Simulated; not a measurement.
# AlAs (singlet): correlated methods under varied settings at distance Al1–As2 = 1.948 Å

Aim: run AlAs (singlet) at one geometry under a spread of methods and options, and see what each costs and gives.

Method: the settings change from run to run; program: unnamed code, Gaussian basis.

23 further runs of the same task are left out: 19 that didn't finish, 4 set aside as unsound or not needed.

## (1) The system

The geometry derives from a PBE0/def2-TZVP stationary point (not a proven minimum). One bond is set to the value named and the two fragments are kept rigid. No spin-orbit coupling is included. The filled d shell of As may be among the frozen orbitals whatever the setting's name suggests; the logs give the count.

2 atoms, charge 0, spin multiplicity 1.

Atoms are counted from 1 here; the program's logs count them from 0.

Bond lengths: Al1–As2 1.948 Å.

## (2) HF/def2-SVP

in.yaml reads:

```yaml
crystal:
  periodic: [false, false, false]
  atoms:
    - {symbol: Al, position_ang: [0.000000, 0.000000, 0.000000]}
    - {symbol: As, position_ang: [0.000000, 0.000000, 1.948000]}
basis:
  gaussian: {orbitals: def2-SVP, point_charges: [{charge: -1.00, position_ang: [2.979, -0.306, 0.824]}]}
magnetization: {spin_polarized: false}
hamiltonian: {xc: hf}
scf: {lower_state_search: off}
output: {forces: true, orbitals: {seedname: orbitals}}
```

Started as:

```
$ dft run in.yaml --threads 1 --pin off --events-out ev --progress --plain --max-ram 2393MiB
```

Log:

```text
Functional definition: HF
  name "HF"
  cite "Fock, Z. Phys. 61, 126 (1930) doi:10.1007/BF01340294"
  parent pbe
  exchange = exact_x
  correlation = 0
these checks for a lower state are left out or cut short: stability, starts, cluster_reference, orbital_swaps, neighbouring_geometries, increment
474 factors; integrals over basis functions are off by at most 1.0e-3 eV
mean field evaluation 1: about -67363.8999 eV, gradient 1.7e1 eV
mean field evaluation 2: about -67363.9643 eV, gradient 1.7e1 eV
mean field evaluation 4: about -67365.5760 eV, gradient 1.7e0 eV
mean field evaluation 8: about -67365.5087 eV, gradient 1.0e0 eV
mean field evaluation 16: about -67366.1474 eV, gradient 1.4e-4 eV
mean field -67366.14744451 eV, -2475.6602561708 hartree, gradient 3.2e-6 eV, S^2 0.000000; 0 other end points of the search recorded, 0 dependent functions left out
the calculation of the forces begins
reference -67366.14744451 eV, -2475.6602561708 hartree; 23, 23 occupied and 27, 27 virtual orbitals, 474 factors
Total energy: -67366.14744451 eV, -2475.6602561708 hartree
Atom 0 at     0.000000     0.000000     0.000000 Å, force     0.877154    -0.090100    -8.860280 eV/Å
Atom 1 at     0.000000     0.000000     1.948000 Å, force    -0.016864     0.001732     9.109266 eV/Å
Dipole moment:     0.973108    -0.099957    -0.243304 e Å
Checks for a lower state left out: stability, starts, cluster_reference, orbital_swaps, neighbouring_geometries, increment
```

It took 0.81 s on 1 thread of Arm Neoverse N1, shared host.

## (3) MRCISD+Q(4,4)/6-31G

in.yaml reads:

```yaml
crystal:
  periodic: [false, false, false]
  atoms:
    - {symbol: Al, position_ang: [0.000000, 0.000000, 0.000000]}
    - {symbol: As, position_ang: [0.000000, 0.000000, 1.948000]}
basis:
  gaussian: {orbitals: 6-31G}
hamiltonian: {pseudopotentials: {relativity: scalar}}
correlation: {method: fic_mrcisd_q, electrons: outside_noble_gas, active_space: {window: {electrons: 4, orbitals: 4}}}
scf: {lower_state_search: off}
```

Same command.

Log:

```text
Functional definition: HF
  name "HF"
  cite "Fock, Z. Phys. 61, 126 (1930) doi:10.1007/BF01340294"
  parent pbe
  exchange = exact_x
  correlation = 0
these checks for a lower state are left out or cut short: stability, starts, cluster_reference, orbital_swaps, neighbouring_geometries, increment
391 factors; integrals over basis functions are off by at most 2.1e-4 eV
mean field evaluation 1: about -67910.6287 eV, gradient 1.8e1 eV
mean field evaluation 2: about -67910.6689 eV, gradient 1.9e1 eV
mean field evaluation 4: about -67912.3285 eV, gradient 9.1e-1 eV
mean field evaluation 8: about -67912.3341 eV, gradient 1.2e-1 eV
mean field -67912.33452488 eV, -2495.7322611558 hartree, gradient 1.3e-6 eV, S^2 0.000000; 0 other end points of the search recorded, 0 dependent functions left out
reference -67912.33452488 eV, -2495.7322611558 hartree; 23, 23 occupied and 19, 19 virtual orbitals, 391 factors
state -67913.88075377 eV, -2495.7890840192 hartree
contracted CI cycle   1: correlation 0.00000000 eV, 0.0000000000 hartree, residual 8.48e0 eV
contracted CI cycle   2: correlation -1.67872501 eV, -0.0616920064 hartree, residual 1.78e0 eV
contracted CI cycle   3: correlation -1.80733472 eV, -0.0664183260 hartree, residual 7.04e-1 eV
contracted CI cycle   4: correlation -1.82295697 eV, -0.0669924331 hartree, residual 2.35e-1 eV
contracted CI cycle   5: correlation -1.82487029 eV, -0.0670627464 hartree, residual 1.12e-1 eV
contracted CI cycle   6: correlation -1.82550188 eV, -0.0670859566 hartree, residual 8.20e-2 eV
contracted CI cycle   7: correlation -1.82585254 eV, -0.0670988433 hartree, residual 5.53e-2 eV
contracted CI cycle   8: correlation -1.82596070 eV, -0.0671028180 hartree, residual 2.42e-2 eV
contracted CI cycle   9: correlation -1.82597918 eV, -0.0671034970 hartree, residual 1.01e-2 eV
contracted CI cycle  10: correlation -1.82598318 eV, -0.0671036441 hartree, residual 5.56e-3 eV
contracted CI cycle  11: correlation -1.82598503 eV, -0.0671037120 hartree, residual 4.62e-3 eV
contracted CI cycle  12: correlation -1.82598611 eV, -0.0671037519 hartree, residual 2.82e-3 eV
contracted CI cycle  13: correlation -1.82598636 eV, -0.0671037611 hartree, residual 1.00e-3 eV
contracted CI cycle  14: correlation -1.82598639 eV, -0.0671037622 hartree, residual 3.49e-4 eV
state -67913.88075377 eV, -2495.7890840192 hartree; corrected -67915.86763409 eV, -2495.8621005244 hartree
Total energy: -67915.86763409 eV, -2495.8621005244 hartree
Relativity: scalar
Checks for a lower state left out: stability, starts, cluster_reference, orbital_swaps, neighbouring_geometries, increment
```

It took 3 s on 1 thread of Arm Neoverse N1, shared host.

From the report: 36 determinants; active occupations 1.91, 1.85, 0.16, 0.09.

## (4) BCCD(T)/6-31G

in.yaml reads:

```yaml
crystal:
  periodic: [false, false, false]
  atoms:
    - {symbol: Al, position_ang: [0.000000, 0.000000, 0.000000]}
    - {symbol: As, position_ang: [0.000000, 0.000000, 1.948000]}
basis:
  gaussian: {orbitals: 6-31G}
magnetization: {spin_polarized: true, initial_magnetization: 0}
hamiltonian: {xc: {name: r2SCAN}}
correlation: {method: bccd_t, electrons: outside_noble_gas}
scf: {lower_state_search: off}
```

The command is unchanged.

Log:

```text
Functional definition: r2SCAN
  name "r2SCAN"
  cite "Furness, Kaplan, Ning, Perdew & Sun, J. Phys. Chem. Lett. 11, 8208 (2020) doi:10.1021/acs.jpclett.0c02405"
  cite "Furness, Kaplan, Ning, Perdew & Sun, J. Phys. Chem. Lett. 11, 9248 (2020) doi:10.1021/acs.jpclett.0c03077"
  parent r2scan
  parameter k0 = 0.174
  parameter k1 = 0.065
  parameter a1 = 4.9479
  exchange = r2scan_x(k0 = k0, k1 = k1, a1 = a1)
  correlation = r2scan_c
these checks for a lower state are left out or cut short: stability, starts, cluster_reference, orbital_swaps, neighbouring_geometries, increment
388 factors; integrals over basis functions are off by at most 2.4e-4 eV
mean field evaluation 1: about -67418.0283 eV, gradient 2.2e1 eV
mean field evaluation 2: about -67418.0256 eV, gradient 2.2e1 eV
mean field evaluation 4: about -67423.1732 eV, gradient 2.0e0 eV
mean field evaluation 8: about -67423.2108 eV, gradient 3.2e-1 eV
mean field evaluation 16: about -67423.2112 eV, gradient 5.8e-5 eV
mean field -67423.21118932 eV, -2477.7573101137 hartree, gradient 1.9e-6 eV, S^2 0.000000; 0 other end points of the search recorded, 0 dependent functions left out
19 core orbitals not correlated: weight in the atoms' cores, before any rotation towards them, 0.998 or more for the frozen orbitals, at most 0.000 for the correlated occupied ones
reference -67364.56771966 eV, -2475.6022023535 hartree; 4, 4 occupied and 19, 19 virtual orbitals, 388 factors
second order -3.32413440 eV of doubles, -0.16971291 eV of singles
cycle   1  -3.09233924 eV  change    3.9e-1 eV  update   1.5e-1
cycle   2  -3.34357425 eV  change   -2.5e-1 eV  update   8.8e-2
cycle   3  -3.43566516 eV  change   -9.2e-2 eV  update   3.3e-2
cycle   4  -3.47667202 eV  change   -4.1e-2 eV  update   1.5e-2
cycle   5  -3.48765342 eV  change   -1.1e-2 eV  update   4.7e-3
cycle   6  -3.48392809 eV  change    3.7e-3 eV  update   1.5e-3
cycle   7  -3.48406578 eV  change   -1.4e-4 eV  update   6.0e-4
cycle   8  -3.48447570 eV  change   -4.1e-4 eV  update   2.3e-4
cycle   9  -3.48433405 eV  change    1.4e-4 eV  update   8.7e-5
cycle  10  -3.48440503 eV  change   -7.1e-5 eV  update   3.3e-5
cycle  11  -3.48440830 eV  change   -3.3e-6 eV  update   1.0e-5
cycle  12  -3.48440941 eV  change   -1.1e-6 eV  update   4.8e-6
perturbative correction -0.22717722 eV, -0.0083486089 hartree
Total energy: -67368.27930629 eV, -2475.7386006464 hartree
Checks for a lower state left out: stability, starts, cluster_reference, orbital_swaps, neighbouring_geometries, increment
```

Wall time 4 s (1 thread of Arm Neoverse N1, shared host).

From the report: ⟨S²⟩ of the determinant 0.000 (pure singlet: 0.00); correlation -3.7116 eV; largest double amplitude 0.19.

## (5) CCSD(T) on RHF/cc-pVTZ

in.yaml reads:

```yaml
crystal:
  periodic: [false, false, false]
  atoms:
    - {symbol: Al, position_ang: [0.000000, 0.000000, 0.000000]}
    - {symbol: As, position_ang: [0.000000, 0.000000, 1.948000]}
basis:
  gaussian: {orbitals: cc-pVTZ}
magnetization: {spin_polarized: false}
correlation: {method: ccsd_t, electrons: valence}
```

The command is unchanged.

Log:

```text
Functional definition: HF
  name "HF"
  cite "Fock, Z. Phys. 61, 126 (1930) doi:10.1007/BF01340294"
  parent pbe
  exchange = exact_x
  correlation = 0
507 factors; integrals over basis functions are off by at most 9.0e-4 eV
mean field evaluation 1: about -67375.2250 eV, gradient 1.7e1 eV
mean field evaluation 2: about -67375.2696 eV, gradient 1.7e1 eV
mean field evaluation 4: about -67376.6314 eV, gradient 1.0e0 eV
mean field evaluation 8: about -67376.6369 eV, gradient 2.2e-3 eV
mean field evaluation 16: about -67376.5873 eV, gradient 2.8e-1 eV
mean field evaluation 32: about -67375.2295 eV, gradient 1.5e-1 eV
mean field evaluation 64: about -67376.6327 eV, gradient 2.5e-1 eV
mean field evaluation 96: about -67375.2292 eV, gradient 2.3e-1 eV
mean field evaluation 128: about -67375.2296 eV, gradient 3.0e-2 eV
mean field evaluation 160: about -67375.2296 eV, gradient 1.4e-3 eV
mean field evaluation 192: about -67375.2296 eV, gradient 5.0e-3 eV
mean field -67376.63693316 eV, -2476.0457377689 hartree, gradient 2.6e-6 eV, S^2 0.000000; 9 other end points of the search recorded, 0 dependent functions left out; unrestricted orbitals would lower it
mean field evaluation 224: about -67376.2008 eV, gradient 1.8e0 eV
mean field evaluation 256: about -67376.6369 eV, gradient 1.5e-4 eV
mean field evaluation 288: about -67377.6887 eV, gradient 1.5e-1 eV
mean field evaluation 320: about -67377.0360 eV, gradient 3.9e-3 eV
mean field evaluation 352: about -67376.7041 eV, gradient 8.3e0 eV
mean field evaluation 384: about -67377.5231 eV, gradient 2.3e0 eV
mean field evaluation 416: about -67375.8983 eV, gradient 7.2e0 eV
mean field evaluation 448: about -67376.5987 eV, gradient 4.3e-1 eV
determinant -67376.63693316 eV, -2476.0457377689 hartree, with singles and doubles -67384.30724833 eV, -2476.3276166522 hartree
determinant -67375.22963516 eV, -2475.9940205211 hartree, with singles and doubles -67382.28893431 eV, -2476.2534449801 hartree
unrestricted determinant -67377.68983784 eV, -2476.0844313020 hartree, S^2 1.0407
14 core orbitals not correlated: weight in the atoms' cores, before any rotation towards them, 1.000 or more for the frozen orbitals, at most 0.000 for the correlated occupied ones
reference -67376.63693316 eV, -2476.0457377689 hartree; 9, 9 occupied and 54, 54 virtual orbitals, 507 factors
second order -7.39126404 eV of doubles, -0.00000000 eV of singles
cycle   1  -7.60863048 eV  change   -1.5e-1 eV  update   2.4e-2
cycle   2  -7.62759262 eV  change   -1.9e-2 eV  update   7.0e-3
cycle   3  -7.62658692 eV  change    1.0e-3 eV  update   3.4e-3
cycle   4  -7.62683965 eV  change   -2.5e-4 eV  update   1.3e-3
cycle   5  -7.62701542 eV  change   -1.8e-4 eV  update   5.8e-4
cycle   6  -7.62712708 eV  change   -1.1e-4 eV  update   2.4e-4
cycle   7  -7.62718913 eV  change   -6.2e-5 eV  update   6.6e-5
cycle   8  -7.62721696 eV  change   -2.8e-5 eV  update   1.9e-5
cycle   9  -7.62722011 eV  change   -3.2e-6 eV  update   4.9e-6
perturbative correction -0.54173708 eV, -0.0199084705 hartree
Total energy: -67384.80589035 eV, -2476.3459414084 hartree
```

Run time: 25 s. Hardware: 1 thread of Arm Neoverse N1, shared host.

From the report: correlation -8.1690 eV; T1 0.019; largest double amplitude 0.16.

## (6) BCCD(T) on UHF/6-31G

in.yaml reads:

```yaml
crystal:
  periodic: [false, false, false]
  atoms:
    - {symbol: Al, position_ang: [0.000000, 0.000000, 0.000000]}
    - {symbol: As, position_ang: [0.000000, 0.000000, 1.948000]}
basis:
  gaussian: {orbitals: 6-31G}
magnetization: {spin_polarized: true, initial_magnetization: 0}
correlation: {method: bccd_t, electrons: outside_noble_gas, diis_vectors: 2}
output: {forces: true}
```

The command is unchanged.

Log:

```text
Functional definition: HF
  name "HF"
  cite "Fock, Z. Phys. 61, 126 (1930) doi:10.1007/BF01340294"
  parent pbe
  exchange = exact_x
  correlation = 0
388 factors; integrals over basis functions are off by at most 2.4e-4 eV
mean field evaluation 1: about -67363.2195 eV, gradient 1.2e1 eV
mean field evaluation 2: about -67363.2445 eV, gradient 1.2e1 eV
mean field evaluation 4: about -67364.8613 eV, gradient 9.3e-1 eV
mean field evaluation 8: about -67364.8705 eV, gradient 3.2e-3 eV
mean field evaluation 16: about -67364.9942 eV, gradient 8.7e-1 eV
mean field evaluation 32: about -67365.6694 eV, gradient 1.1e-2 eV
mean field evaluation 64: about -67365.3604 eV, gradient 2.1e-1 eV
mean field evaluation 96: about -67365.6679 eV, gradient 1.4e-1 eV
mean field evaluation 128: about -67364.7512 eV, gradient 7.3e0 eV
mean field evaluation 160: about -67361.7739 eV, gradient 1.1e1 eV
mean field evaluation 192: about -67365.6694 eV, gradient 2.4e-2 eV
mean field evaluation 224: about -67365.6325 eV, gradient 5.4e-1 eV
mean field evaluation 256: about -67365.0467 eV, gradient 5.6e0 eV
mean field evaluation 288: about -67365.4024 eV, gradient 2.7e0 eV
mean field evaluation 320: about -67365.6422 eV, gradient 8.7e-1 eV
mean field evaluation 352: about -67361.6551 eV, gradient 5.4e0 eV
mean field evaluation 384: about -67365.4769 eV, gradient 1.6e0 eV
mean field evaluation 416: about -67365.6694 eV, gradient 6.7e-4 eV
mean field evaluation 448: about -67365.6694 eV, gradient 1.8e-2 eV
mean field evaluation 480: about -67365.3637 eV, gradient 6.5e-3 eV
mean field evaluation 512: about -67363.3050 eV, gradient 2.3e-3 eV
mean field evaluation 544: about -67363.3050 eV, gradient 4.1e-3 eV
mean field evaluation 576: about -67362.0250 eV, gradient 4.3e-1 eV
mean field evaluation 608: about -67361.3945 eV, gradient 2.9e-3 eV
mean field evaluation 640: about -67362.4375 eV, gradient 1.6e-2 eV
mean field evaluation 672: about -67365.6102 eV, gradient 7.3e-1 eV
mean field evaluation 704: about -67365.6694 eV, gradient 1.9e-4 eV
mean field evaluation 736: about -67361.8962 eV, gradient 1.3e0 eV
mean field evaluation 768: about -67362.0245 eV, gradient 5.9e-1 eV
mean field evaluation 800: about -67361.8895 eV, gradient 5.8e0 eV
mean field evaluation 832: about -67360.8586 eV, gradient 4.1e-1 eV
mean field evaluation 864: about -67360.8394 eV, gradient 1.4e-3 eV
mean field evaluation 896: about -67360.6034 eV, gradient 1.2e-3 eV
mean field evaluation 928: about -67361.7739 eV, gradient 1.1e1 eV
mean field evaluation 960: about -67365.6308 eV, gradient 4.7e-1 eV
mean field evaluation 992: about -67363.3050 eV, gradient 5.6e-2 eV
mean field evaluation 1024: about -67361.6452 eV, gradient 3.6e-3 eV
mean field evaluation 1056: about -67362.0318 eV, gradient 2.1e-1 eV
mean field evaluation 1088: about -67362.0312 eV, gradient 3.3e-3 eV
mean field evaluation 1120: about -67361.5907 eV, gradient 5.3e0 eV
mean field evaluation 1152: about -67365.6445 eV, gradient 3.7e-1 eV
mean field evaluation 1184: about -67365.6694 eV, gradient 5.2e-4 eV
mean field evaluation 1216: about -67365.6694 eV, gradient 9.6e-3 eV
mean field evaluation 1248: about -67364.3310 eV, gradient 2.5e-3 eV
mean field evaluation 1280: about -67365.1511 eV, gradient 9.8e-1 eV
mean field evaluation 1312: about -67363.3050 eV, gradient 3.3e-3 eV
mean field evaluation 1344: about -67363.9246 eV, gradient 5.4e0 eV
mean field evaluation 1376: about -67361.4205 eV, gradient 1.1e0 eV
mean field evaluation 1408: about -67362.4375 eV, gradient 7.2e-4 eV
mean field evaluation 1440: about -67362.8265 eV, gradient 5.2e0 eV
mean field evaluation 1472: about -67365.6383 eV, gradient 4.0e-1 eV
mean field evaluation 1504: about -67365.6266 eV, gradient 1.2e0 eV
mean field evaluation 1536: about -67365.6694 eV, gradient 9.8e-4 eV
mean field evaluation 1568: about -67364.6712 eV, gradient 3.5e0 eV
mean field evaluation 1600: about -67363.3050 eV, gradient 1.2e-3 eV
mean field evaluation 1632: about -67361.6749 eV, gradient 1.9e0 eV
mean field evaluation 1664: about -67363.8904 eV, gradient 3.9e0 eV
mean field evaluation 1696: about -67364.7658 eV, gradient 2.1e0 eV
mean field evaluation 1728: about -67365.4028 eV, gradient 4.3e0 eV
mean field evaluation 1760: about -67360.3053 eV, gradient 9.8e0 eV
mean field evaluation 1792: about -67360.6801 eV, gradient 3.1e-1 eV
mean field evaluation 1824: about -67362.0313 eV, gradient 5.5e-2 eV
mean field evaluation 1856: about -67361.3104 eV, gradient 7.9e0 eV
mean field evaluation 1888: about -67361.7763 eV, gradient 2.1e0 eV
mean field evaluation 1920: about -67360.9875 eV, gradient 2.6e0 eV
mean field evaluation 1952: about -67360.8552 eV, gradient 6.4e-1 eV
mean field -67365.66944990 eV, -2475.6426901932 hartree, gradient 3.7e-6 eV, S^2 1.088879; 25 other end points of the search recorded, 0 dependent functions left out
determinant -67365.66944990 eV, -2475.6426901932 hartree, with singles and doubles -67367.78177178 eV, -2475.7203165903 hartree
determinant -67365.36371660 eV, -2475.6314547014 hartree, with singles and doubles -67368.07129358 eV, -2475.7309563203 hartree
determinant -67364.87050402 eV, -2475.6133294735 hartree, with singles and doubles -67368.18516661 eV, -2475.7351410768 hartree
determinant -67364.33098959 eV, -2475.5935026840 hartree, with singles and doubles -67366.47137479 eV, -2475.6721603893 hartree
determinant -67363.30503403 eV, -2475.5557995125 hartree, with singles and doubles -67365.51828248 eV, -2475.6371348927 hartree
determinant -67362.43746822 eV, -2475.5239170569 hartree, with singles and doubles -67364.12686033 eV, -2475.5860010718 hartree
determinant -67365.66944990 eV, -2475.6426901932 hartree, with singles and doubles -67367.81508097 eV, -2475.7215406807 hartree
determinant -67365.36371660 eV, -2475.6314547014 hartree, with singles and doubles -67368.14092365 eV, -2475.7335151783 hartree
determinant -67364.87050402 eV, -2475.6133294735 hartree, with singles and doubles -67368.20060425 eV, -2475.7357083998 hartree
19 core orbitals not correlated: weight in the atoms' cores, before any rotation towards them, 0.999 or more for the frozen orbitals, at most 0.000 for the correlated occupied ones
reference -67364.87050402 eV, -2475.6133294735 hartree; 4, 4 occupied and 19, 19 virtual orbitals, 388 factors
second order -2.99156509 eV of doubles, -0.00000000 eV of singles
cycle   1  -3.28042844 eV  change    5.0e-2 eV  update   3.7e-2
cycle   2  -3.27676518 eV  change    3.7e-3 eV  update   1.7e-2
cycle   3  -3.28309716 eV  change   -6.3e-3 eV  update   3.5e-3
cycle   4  -3.28077788 eV  change    2.3e-3 eV  update   7.9e-4
cycle   5  -3.28140853 eV  change   -6.3e-4 eV  update   4.9e-4
cycle   6  -3.28123879 eV  change    1.7e-4 eV  update   2.3e-4
cycle   7  -3.28132773 eV  change   -8.9e-5 eV  update   1.1e-4
cycle   8  -3.28129628 eV  change    3.1e-5 eV  update   4.2e-5
cycle   9  -3.28133154 eV  change   -3.5e-5 eV  update   1.9e-5
cycle  10  -3.28134246 eV  change   -1.1e-5 eV  update   1.0e-5
cycle  11  -3.28134676 eV  change   -4.3e-6 eV  update   5.0e-6
cycle  12  -3.28135114 eV  change   -4.4e-6 eV  update   3.1e-6
cycle  13  -3.28135048 eV  change    6.6e-7 eV  update   1.3e-6
cycle  14  -3.28135038 eV  change    9.5e-8 eV  update   6.1e-7
perturbative correction -0.22645316 eV, -0.0083220000 hartree
the calculation of the forces begins
Total energy: -67368.37830756 eV, -2475.7422388758 hartree
Atom 0 at     0.000000     0.000000     0.000000 Å, force    -0.000000    -0.000000    -7.658025 eV/Å
Atom 1 at     0.000000     0.000000     1.948000 Å, force     0.000000     0.000000     7.658025 eV/Å
Dipole moment:     0.000000    -0.000000    -0.509050 e Å
```

Wall time 26 s (1 thread of Arm Neoverse N1, shared host).

From the report: ⟨S²⟩ of the determinant 0.000 (pure singlet: 0.00); correlation -3.5078 eV; largest double amplitude 0.19.

(Continued in part 2 of 2.)
